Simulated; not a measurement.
# AlOs (P1): convergence with k mesh

Aim: find how far k mesh must go before the results for AlOs settle, at r2SCAN. This setting moves, with any that are tied to it; all else stays.

Everything below comes from runs of the program. Logs are shortened: lines on timing, memory, paths and dates and some standing lists are left out, and cuts for length are marked.

## Step 1: The cell of the first run

The typed cell holds 2 atoms: a = 2.998 Å, b = 2.998 Å, c = 2.998 Å, α = 90.00°, β = 90.00°, γ = 90.00°.

The cell comes from a database or a generator and needn't be the stable form of this composition.

The cell isn't the ideal one: atoms moved at random, drawn with an rms of 0.05 Å.

## Step 2: With k mesh 3 × 3 × 3

Input file input.yaml:

```yaml
crystal:
  lattice:
    - [2.99791198, 0.0, 0.0]
    - [0.0, 2.99791198, 0.0]
    - [0.0, 0.0, 2.99791198]
  atoms:
    - { symbol: Os, position: [0.493977, 0.491935, 0.49838] }
    - { symbol: Al, position: [0.00331, -0.004858, -0.016331] }
hamiltonian:
  xc: r2scan
  pseudopotentials: { kind: paw }
kpoints:
  mp_grid: { grid: [3, 3, 3] }
scf:
  occupations: { method: gaussian, width: 0.1 }
output:
  forces: true
  stress: true
  eigenvalues: true
```

Potentials or basis: built-in PAW.

Command:

```sh
> dft run input.yaml --threads 2 --pin off --max-ram 5632MiB --backend cpu --events-out ev --progress --plain --runs-dir out
```

The program printed:

```text
Warning: RAYON_NUM_THREADS=2 ignored (pool sized by the plan → 2); use --threads N
Engine: dft, aarch64-unknown-linux-gnu
Pseudopotentials: kind: paw
Pseudopotential: Os, paw, valence charge 16, recommended cutoff 500 eV (meta_gga), Os.paw
Pseudopotential: Al, paw, valence charge 3, recommended cutoff 500 eV (meta_gga), Al.paw
Functional definition: r2SCAN
  parameter k0 = 0.174
  parameter k1 = 0.065
  parameter a1 = 4.9479
  exchange = r2scan_x(k0 = k0, k1 = k1, a1 = a1)
  correlation = r2scan_c
Crystal: 2 atoms, lattice volume = 26.944 Å³
Basis set: ecut = 500 eV, 691 PW (Γ), exchange–correlation on 96×96×96 points (64 copies of the dense FFT grid, shifted against one another)
Bands: 14, of which v1, the nominal top of the filled ones, is band 10 counted from 1 (9 counted from 0)
Symmetry: 1 space group operations
Space group: P1 (ITA 1), of the structure as read, at distance tolerance 3.0e-5 Å
k-points: 14 of 27 (time reversal used)
Non-local potential: Os, projectors of the file, l = 0: 3, l = 1: 2, l = 2: 2, l = 3: 1
Non-local potential: Al, projectors of the file, l = 0: 2, l = 1: 2, l = 2: 1
PAW form: soft (Blöchl's): semilocal exchange-correlation on the pseudo side does not see the compensation charge
PAW frozen core: Os, regenerated for the run's functional (the file was generated under x = pbe(κ = 0.804, μ = 0.2195149727645171), c = pbe(β = 0.06672455060314922))
PAW frozen core: Al, regenerated for the run's functional (the file was generated under x = pbe(κ = 0.804, μ = 0.2195149727645171), c = pbe(β = 0.06672455060314922))
PAW one-centre angular grid: Os, 590 points (default); XC on 160 Gauss nodes
PAW one-centre angular grid: Al, 302 points (default); XC on 160 Gauss nodes
Initial density: superposition of atomic densities (neutral atoms: chi_scale 0, normalization atom), corrected by the library's trained network
Initial wavefunctions: pseudopotential atomic-orbital guess
Functional: x = r2scan, c = r2scan; τ floored in thin density (d = 2e-4 eV/Å³)
SCF iter   1: F=—  HF=-11938.701656 eV  |F-HF|=—  |Δ(HF+E_count)|=         —  Δρ=1.00e-2  dr2=1.17e-2  dr2_τ=3.60e-2  ethr=1.77e-3  ⟨swp⟩=4.8  Hψ=986  notcnv=0
preconditioner: auto → none  [insulator: Δε(μ)=0.962 eV  Ē_g=10.115 eV  σ=0.100 eV  W_gap=0.72  n_scr=6 (ndim 8)  ℏωp=23.7 eV  f_vac=0.000  D(μ)=5.65/eV (n_scr^D=92)  ε∞_Penn≈6.5]
SCF iter   2: F=—  HF=-11938.736260 eV  |F-HF|=—  |Δ(HF+E_count)|=   3.46e-2  Δρ=5.09e-3  dr2=3.45e-3  dr2_τ=3.46e-4  ethr=6.16e-5  ⟨swp⟩=2.0  Hψ=444  notcnv=0  defer=4
SCF iter   3: F=—  HF=-11938.736446 eV  |F-HF|=—  |Δ(HF+E_count)|=   1.87e-4  Δρ=2.33e-3  dr2=1.33e-3  dr2_τ=4.74e-4  ethr=1.81e-5  ⟨swp⟩=2.7  Hψ=296  notcnv=0  defer=4
SCF iter   4: F=—  HF=-11938.736124 eV  |F-HF|=—  |Δ(HF+E_count)|=   3.23e-4  Δρ=2.27e-4  dr2=1.16e-5  dr2_τ=3.03e-6  ethr=6.98e-6  ⟨swp⟩=2.4  Hψ=266  notcnv=0  defer=4
SCF iter   5: F=—  HF=-11938.736123 eV  |F-HF|=—  |Δ(HF+E_count)|=   1.09e-6  Δρ=8.61e-5  dr2=5.79e-7  dr2_τ=1.52e-7  ethr=6.09e-8  ⟨swp⟩=2.9  Hψ=317  notcnv=0  defer=4
SCF iter   6: F=—  HF=-11938.736123 eV  |F-HF|=—  |Δ(HF+E_count)|=   4.57e-7  Δρ=2.73e-5  dr2=1.43e-7  dr2_τ=1.83e-8  ethr=5.26e-10  ⟨swp⟩=5.6  Hψ=927  notcnv=0
SCF iter   7: F=-11938.736123 eV  HF=-11938.736123 eV  |F-HF|=4.06e-10  |Δ(HF+E_count)|=   1.78e-8  Δρ=9.28e-6  dr2=9.75e-9  dr2_τ=2.30e-9  ethr=5.26e-10  ⟨swp⟩=4.0  Hψ=592  notcnv=0
SCF 1 converged in 7 iterations: F = -11938.736123 eV  dr2 = 9.75e-9
SCF converged after 7 iterations
Free energy (F): -11938.736123 eV
Harris-Foulkes:  -11938.736123 eV  (|F-HF|=4.06e-10)
Internal energy: -11938.707852 eV  (E = F + TS)
E sigma→0 (E₀):  -11938.721987 eV
Entropy (-TS):   -0.028271 eV (-14.136 meV/atom)
Fermi energy:    16.836288 eV
--- Per-component energies (eV) ---
  E_band       = -158.886294
  E_kinetic    = 592.274034
  E_local      = -1277.582571  (includes V_loc(G=0)·N_el)
  E_nonlocal   = 8.120403
  E_hartree    = 533.941919
  E_xc         = -291.751903
  E_vxc        = -348.817971  (∫ρ·V_xc dr)
  E_paw        = -9512.792250  (= ΣΔE_a)
  E_vpaw       = -220.945322  (= ΣTr[D̂ρ^β])
  E_aug_tail   = -0.000150  (compensation charges beyond the density's cutoff)
  E_vtau       = 20.181942  (kinetic-family band-sum trace: ∫τ·v_τ [+ j·A + Jᵃ·Aᵃ] dr)
  E_ewald      = -1990.472213
  E_core_change = -0.445121  (= ΣΔE_core)
  E_smearing   = -0.028271  (= −TS)
  E_closure    = -0.000000  (closes the sum)
  Σ components = -11938.736123   (vs F -11938.736123, Δ=0.00e0)
--- Forces (eV/Å), atoms counted from 1 ---
  atom   1  Os     0.27349822     0.09419465    -0.42945279
  atom   2  Al    -0.27350142    -0.09419717     0.42945671
  max |Σ_I F_I| component: 3.92e-6 eV/Å
--- Stress (GPa, compression-positive) ---
        2.662529       0.052047      -0.236933
        0.052047       2.724082      -0.081646
       -0.236933      -0.081646       2.559608
  P = ⅓ Tr σ = 2.6487 GPa (26.487 kbar)
--- Band table (eV; the first three rows and the last of 14) ---
  k-point 0: bands = ["-69.8421", "-28.6046", "-28.6042", "-28.6036", "5.9508", "13.0610", "13.0622", "17.7596", "17.7669", "17.7691", "23.3780", "23.3813", "23.3879", "29.4582"]
  k-point 1: bands = ["-69.8347", "-28.7827", "-28.5892", "-28.5890", "8.1482", "12.7207", "13.7559", "15.8773", "15.8795", "18.0210", "20.0590", "25.6149", "26.8011", "26.8033"]
  k-point 2: bands = ["-69.8347", "-28.7830", "-28.5894", "-28.5886", "8.1497", "12.7202", "13.7572", "15.8743", "15.8791", "18.0236", "20.0551", "25.6093", "26.8062", "26.8121"]
  k-point 13: bands = ["-69.8203", "-28.7467", "-28.7430", "-28.7421", "10.9397", "12.9187", "12.9196", "16.1449", "16.7950", "16.7955", "23.0428", "23.3810", "23.4092", "26.9974"]
```

It took 1.8 s on 2 threads of Arm Neoverse V1, shared host; peak memory 0.32 GiB.

Results:

```
Free energy            : -11938.7361 eV
Pressure               : 2.6 GPa
Largest force          : 0.518 eV/Å
Band gap on the k mesh : none (metal or under the smearing width)
```

## Step 3: With k mesh 4 × 4 × 4

Changes to input.yaml since step 2:

```diff
@@ -12,3 +12,3 @@
 kpoints:
-  mp_grid: { grid: [3, 3, 3] }
+  mp_grid: { grid: [4, 4, 4] }
 scf:
```

Potentials or basis: built-in PAW.

Command:

```sh
> dft run input.yaml --threads 2 --pin off --max-ram 5632MiB --backend cpu --events-out ev --progress --plain --runs-dir out
```

Run time: 2.5 s. Hardware: 2 threads of Arm Neoverse V1, shared host; peak memory 0.34 GiB.

What came out:

```
Free energy            : -11939.1703 eV
Pressure               : -2.1 GPa
Largest force          : 0.493 eV/Å
Band gap on the k mesh : none (metal or under the smearing width)
```

## Step 4: With k mesh 5 × 5 × 5

Changes to input.yaml since step 3:

```diff
@@ -12,3 +12,3 @@
 kpoints:
-  mp_grid: { grid: [4, 4, 4] }
+  mp_grid: { grid: [5, 5, 5] }
 scf:
```

Command:

```sh
> dft run input.yaml --threads 2 --pin off --max-ram 5632MiB --backend cpu --events-out ev --progress --plain --runs-dir out
```

Wall time 4 s (2 threads of Arm Neoverse V1, shared host); peak memory 0.36 GiB.

Results:

* Free energy: -11938.7734 eV
* Pressure: 1.6 GPa
* Largest force: 0.502 eV/Å
* Band gap on the k mesh: none (metal or under the smearing width)

## Step 5: With k mesh 6 × 6 × 6

Changes to input.yaml since step 4:

```diff
@@ -12,3 +12,3 @@
 kpoints:
-  mp_grid: { grid: [5, 5, 5] }
+  mp_grid: { grid: [6, 6, 6] }
 scf:
```

Command:

```sh
> dft run input.yaml --threads 2 --pin off --max-ram 5632MiB --backend cpu --events-out ev --progress --plain --runs-dir out
```

It took 5.2 s on 2 threads of Arm Neoverse V1, shared host; peak memory 0.4 GiB.

What came out:

```
Free energy            : -11938.9433 eV
Pressure               : -0.3 GPa
Largest force          : 0.492 eV/Å
Band gap on the k mesh : none (metal or under the smearing width)
```

## Step 6: With k mesh 8 × 8 × 8

Changes to input.yaml since step 5:

```diff
@@ -12,3 +12,3 @@
 kpoints:
-  mp_grid: { grid: [6, 6, 6] }
+  mp_grid: { grid: [8, 8, 8] }
 scf:
```

Potentials or basis: built-in PAW.

Command:

```sh
> dft run input.yaml --threads 2 --pin off --max-ram 5632MiB --backend cpu --events-out ev --progress --plain --runs-dir out
```

Wall time 11 s (2 threads of Arm Neoverse V1, shared host); peak memory 0.47 GiB.

It converged, with:

```
Free energy            : -11938.8692 eV
Pressure               : 0.5 GPa
Largest force          : 0.505 eV/Å
Band gap on the k mesh : none (metal or under the smearing width)
```

## Step 7: With k mesh 10 × 10 × 10

Changes to input.yaml since step 6:

```diff
@@ -12,3 +12,3 @@
 kpoints:
-  mp_grid: { grid: [8, 8, 8] }
+  mp_grid: { grid: [10, 10, 10] }
 scf:
```

Command:

```sh
> dft run input.yaml --threads 2 --pin off --max-ram 5632MiB --backend cpu --events-out ev --progress --plain --runs-dir out
```

Run time: 19 s. Hardware: 2 threads of Arm Neoverse V1, shared host; peak memory 0.59 GiB.

It converged, with:

```
Free energy            : -11938.9220 eV
Pressure               : 0.1 GPa
Largest force          : 0.507 eV/Å
Band gap on the k mesh : none (metal or under the smearing width)
```

## Step 8: With k mesh 12 × 12 × 12

Changes to input.yaml since step 7:

```diff
@@ -12,3 +12,3 @@
 kpoints:
-  mp_grid: { grid: [10, 10, 10] }
+  mp_grid: { grid: [12, 12, 12] }
 scf:
```

Command:

```sh
> dft run input.yaml --threads 2 --pin off --max-ram 5632MiB --backend cpu --events-out ev --progress --plain --runs-dir out
```

Wall time 32 s (2 threads of Arm Neoverse V1, shared host); peak memory 0.76 GiB.

Results (log left out):

| Property | Result |
| --- | --- |
| Free energy | -11938.9315 eV |
| Pressure | 0.0 GPa |
| Largest force | 0.504 eV/Å |
| Band gap on the k mesh | none (metal or under the smearing width) |

## Step 9: With k mesh 14 × 14 × 14

Changes to input.yaml since step 8:

```diff
@@ -12,3 +12,3 @@
 kpoints:
-  mp_grid: { grid: [12, 12, 12] }
+  mp_grid: { grid: [14, 14, 14] }
 scf:
```

Potentials or basis: built-in PAW.

Command:

```sh
> dft run input.yaml --threads 2 --pin off --max-ram 5632MiB --backend cpu --events-out ev --progress --plain --runs-dir out
```

It took 50 s on 2 threads of Arm Neoverse V1, shared host; peak memory 1 GiB.

It converged, with:

* Free energy: -11938.9179 eV
* Pressure: 0.0 GPa
* Largest force: 0.504 eV/Å
* Band gap on the k mesh: none (metal or under the smearing width)

## Step 10: Result

| k mesh | energy less the tightest run, at zero smearing (meV/atom) | pressure (GPa) | largest force (eV/Å) | SCF cycles | CPU time (s) | peak memory (GiB) |
| --- | --- | --- | --- | --- | --- | --- |
| 3 × 3 × 3 | 96.15 | 2.65 | 0.518 | 7 | 3.4 | 0.32 |
| 4 × 4 × 4 | -124.76 | -2.05 | 0.493 | 6 | 4.6 | 0.34 |
| 5 × 5 × 5 | 74.19 | 1.59 | 0.502 | 7 | 7.7 | 0.36 |
| 6 × 6 × 6 | -12.24 | -0.29 | 0.492 | 6 | 10 | 0.4 |
| 8 × 8 × 8 | 25.26 | 0.53 | 0.505 | 6 | 21 | 0.47 |
| 10 × 10 × 10 | -2.24 | 0.11 | 0.507 | 6 | 37 | 0.59 |
| 12 × 12 × 12 | -7.00 | -0.04 | 0.504 | 6 | 64 | 0.76 |
| 14 × 14 × 14 | 0.00 | 0.03 | 0.504 | 6 | 100 | 1 |

Against the tightest run, the pressure stays within 0.1 GPa from 10 × 10 × 10 on; the largest force stays within 0.005 eV/Å from 8 × 8 × 8 on. Not settled before the last step: the energy (to 1 meV/atom). Meshes of other sizes hit other points, so gaps and Fermi surfaces needn't settle smoothly. The tightest run that finished is the yardstick and may itself not be fully converged.

Caveats: the PAW data sets come from PBE, with cores solved anew for the run's functional, which leaves a small shift of forces and pressure.
